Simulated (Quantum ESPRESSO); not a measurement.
**Si2Ru under changes of volume**

One of the cells (15.292 Å³/atom); the others are scaled copies at fixed shape and fractional positions:

```xyz
3
Lattice="0.0000 2.8413 2.8413 2.8413 0.0000 2.8413 2.8413 2.8413 0.0000" Properties=species:S:1:pos:R:3 pbc="T T T"
Ru    0.0000    0.0000    0.0000
Si    4.2619    4.2619    4.2619
Si    1.4206    1.4206    1.4206
```

The cell comes from a database or a generator and needn't be the stable form of this composition.

```yaml
Program: Quantum ESPRESSO 7.5
Functional: r2SCAN
Potentials_or_basis: SG15 PBE 1.2
Cutoff: 952 eV
Density_cutoff: 3810 eV
k_mesh: 6 × 6 × 6
Occupations: fermi-dirac, width 0.05 eV
Spin: no spin polarisation
```

```tsv
volume (Å³/atom)	energy over the lowest point (meV/atom)	pressure (GPa)
14.374	13.03	7.4
14.680	3.14	3.3
14.986	0.00	0.0
15.292	2.85	-3.3
15.598	12.08	-6.4
15.903	27.04	-9.1
16.209	?	?
```

What does the run at 16.209 Å³/atom give?

Energy over the lowest point 46.43 meV/atom; pressure -11.3 GPa.

Worked out: A Birch-Murnaghan fit of order 3 (a polynomial in V^(-2/3)) to the other rows has its minimum at 14.99 Å³/atom with B0 = V·E''(V) = 162 GPa (rough, since the energies scatter). It gives 47.72 meV/atom at 16.209 Å³/atom, against the run's 46.43, and -dE/dV = -12.3 GPa, against -11.3.

Energies are extrapolated to zero smearing.

Caveats: the potentials were made for another functional, which shifts forces and pressure.

Timing: 7 timed runs behind this (r2SCAN single point; inputs of 3 atoms) took 4.2 to 5.1 min of wall time each (median 4.7 min), on 2 MPI ranks of Intel Xeon Platinum 8375C (Ice Lake). Launch command: `OMP_NUM_THREADS=1 mpirun -n 2 pw.x -nk 2 -in pw.in > pw.out`. The hosts were shared with other jobs.
